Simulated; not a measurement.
# Cd7C: what a guessed cell relaxes into

The task: take a trial cell of Cd7C to zero force and stress, then test the end with a random kick.

Computed with an electronic-structure code (DFT PBE, scalar-relativistic, plane waves, PAW, unless a step's input says otherwise).

1 further run of the same task is left out (for a known fault of the program).

**1. The system as given**

Symmetry: Fm-3m, No. 225, cubic system. The conventional cell has a = 8.824 Å, b = 8.824 Å, c = 8.824 Å, α = 90.00°, β = 90.00°, γ = 90.00°. Cd (site symmetry m-3m) is surrounded by 12 Cd at 3.12 Å. Around Cd (site symmetry mmm) lie 10 Cd at 3.12 Å and 2 C at 3.12 Å. C (site symmetry m-3m) is surrounded by 12 Cd at 3.12 Å.

Coordinates:

```cif
data_structure
_symmetry_space_group_name_H-M 'P 1'
_symmetry_Int_Tables_number 1
_cell_length_a 6.2397
_cell_length_b 6.2397
_cell_length_c 6.2397
_cell_angle_alpha 60.000
_cell_angle_beta 60.000
_cell_angle_gamma 60.000
_cell_volume 171.78
loop_
_atom_site_label
_atom_site_type_symbol
_atom_site_fract_x
_atom_site_fract_y
_atom_site_fract_z
_atom_site_occupancy
Cd1 Cd 0.00000 0.00000 0.00000 1
Cd2 Cd 0.00000 0.50000 0.00000 1
Cd3 Cd 0.50000 0.00000 0.00000 1
Cd4 Cd 0.00000 0.50000 0.50000 1
Cd5 Cd 0.50000 0.00000 0.50000 1
Cd6 Cd 0.00000 0.00000 0.50000 1
Cd7 Cd 0.50000 0.50000 0.00000 1
C1 C 0.50000 0.50000 0.50000 1
```

The cell is invented: species swapped into a database cell of CuPt7 (Fm-3m, No. 225), with C on the Cu sites and Cd on the Pt sites. Lengths come from tabulated atomic sizes and are only a guess.

**2. A first look at the guess**

Contents of input.yaml:

```yaml
crystal:
  lattice:
    - [0.0, 4.4121517, 4.4121517]
    - [4.4121517, 0.0, 4.4121517]
    - [4.4121517, 4.4121517, 0.0]
  atoms:
    - { symbol: Cd, position: [0.0, 0.0, 0.0] }
    - { symbol: Cd, position: [0.0, 0.5, 0.0] }
    - { symbol: Cd, position: [0.5, 0.0, 0.0] }
    - { symbol: Cd, position: [0.0, 0.5, 0.5] }
    - { symbol: Cd, position: [0.5, 0.0, 0.5] }
    - { symbol: Cd, position: [0.0, 0.0, 0.5] }
    - { symbol: Cd, position: [0.5, 0.5, 0.0] }
    - { symbol: C, position: [0.5, 0.5, 0.5] }
basis:
  ecutwfc: 420
kpoints:
  mp_grid: { grid: [4, 4, 4] }
hamiltonian:
  xc: pbe
scf:
  occupations: { method: gaussian, width: 0.1 }
  lower_state_search: "off"
output:
  forces: true
  stress: true
  eigenvalues: true
```

On the command line:

```
dft run input.yaml --threads 1 --pin off --max-ram 2560MiB --backend cpu --events-out ev --progress --plain --runs-dir out
```

The log of the run, shortened:

```text
Warning: RAYON_NUM_THREADS=1 ignored (pool sized by the plan → 1); use --threads N
[...]
Pseudopotentials: kind: paw
Pseudopotential: Cd, paw, valence charge 20, recommended cutoff 420 eV (normal), Cd.paw
Pseudopotential: C, paw, valence charge 4, recommended cutoff 420 eV (normal), C.paw
Functional definition: PBE
[...]
Crystal: 8 atoms, lattice volume = 171.783 Å³
Basis set: ecut = 420 eV, 3383 PW (Γ), exchange–correlation on 90×90×90 points (8 copies of the dense FFT grid, shifted against one another)
Bands: 87, of which v1, the nominal top of the filled ones, is band 72 counted from 1 (71 counted from 0)
Symmetry: 48 space group operations
Space group: Fm-3m (ITA 225), of the structure as read, at distance tolerance 5.6e-5 Å
[...]
Entropy (-TS):   -0.029907 eV (-3.738 meV/atom)
Fermi energy:    12.954982 eV
[...]
--- Forces (eV/Å), atoms counted from 1 ---
  atom   1  Cd    -0.00000000     0.00000000     0.00000000
  atom   2  Cd     0.00000000    -0.00000000    -0.00000000
  atom   3  Cd     0.00000000    -0.00000000     0.00000000
  atom   4  Cd     0.00000000    -0.00000000    -0.00000000
  atom   5  Cd     0.00000000    -0.00000000    -0.00000000
  atom   6  Cd     0.00000000    -0.00000000    -0.00000000
  atom   7  Cd     0.00000000    -0.00000000     0.00000000
  atom   8  C      0.00000000    -0.00000000    -0.00000000
[...]
--- Stress (GPa, compression-positive) ---
       -2.170864       0.000000       0.000000
       -0.000000      -2.170864       0.000000
        0.000000      -0.000000      -2.170864
  P = ⅓ Tr σ = -2.1709 GPa (-21.709 kbar)
--- Band table (eV; the first three rows and the last of 8) ---
[...]
```

Wall time 2.8 s (1 thread of Intel Xeon 6985P-C at 2.30GHz (Granite Rapids), shared host); peak memory 0.51 GiB.

From the probe: pressure -2.2 GPa, largest force 0.00 eV/Å, gap on this mesh none (metal). The coarse relaxation is skipped.

**3. Spin check on a coarse mesh**

Edit input.yaml of step 2 so:

```diff
@@ -13,3 +13,3 @@
     - { symbol: Cd, position: [0.5, 0.5, 0.0] }
-    - { symbol: C, position: [0.5, 0.5, 0.5] }
+    - { symbol: C, position: [0.5, 0.5, 0.5], spin: 1.0 }
 basis:
@@ -27 +27,4 @@
   eigenvalues: true
+  populations: true
+magnetization:
+  spin_polarized: true
```

On the command line:

```
dft run input.yaml --threads 1 --pin off --max-ram 2560MiB --backend cpu --events-out ev --progress --plain --runs-dir out
```

The log of the run, shortened:

```text
[...]
SCF converged after 16 iterations
Magnetization: 0.6330 μB (72.3165 up, 71.6835 down)
Absolute magnetization: 0.7507 μB (∫|ρ↑−ρ↓|, with the PAW one-centre terms)
Spin contamination: 0.0340 ħ² per cell (⟨S²⟩ above its minimum at these occupations)
[...]
Free energy (F): -58026.895099 eV
[...]
E sigma→0 (E₀):  -58026.887462 eV
Entropy (-TS):   -0.015276 eV (-1.909 meV/atom)
Fermi energy:    12.936304 eV
[...]
  P = ⅓ Tr σ = -2.1046 GPa (-21.046 kbar)
--- Band table (eV; the first three rows and the last of 16) ---
[...]
--- Löwdin populations: 8 sites ---
  site symbol       q [e]    m [muB]
     0     Cd     19.4358     0.0106
     1     Cd     19.4210    -0.0066
     2     Cd     19.4210    -0.0066
     3     Cd     19.4210    -0.0066
     4     Cd     19.4210    -0.0066
     5     Cd     19.4210    -0.0066
     6     Cd     19.4210    -0.0066
     7      C      5.2025     0.6183
  spilling = 0.019694 (of n_electrons = 144.000000)
```

Run time: 11 s. Hardware: 1 thread of Intel Xeon 6985P-C at 2.30GHz (Granite Rapids), shared host; peak memory 0.62 GiB.

By site:

| atom | moment in the atom's sphere (μB) | Löwdin electrons |
| --- | --- | --- |
| Cd1 | 0.03 | 19.44 |
| Cd2 | 0.00 | 19.42 |
| Cd3 | 0.00 | 19.42 |
| Cd4 | 0.00 | 19.42 |
| Cd5 | 0.00 | 19.42 |
| Cd6 | 0.00 | 19.42 |
| Cd7 | 0.00 | 19.42 |
| C8 | 0.53 | 5.20 |

The Löwdin counts miss 2.83 of the 144 electrons, which the atomic orbitals do not span, so they are no charges.

The same cell is solved with trial moments on C. The largest site moment that stays is 0.53 μB and the cell's total 0.63 μB. The workflow keeps spin only above 0.25 μB on a site, so spin is kept from here on.

[end of part 1 of 3]
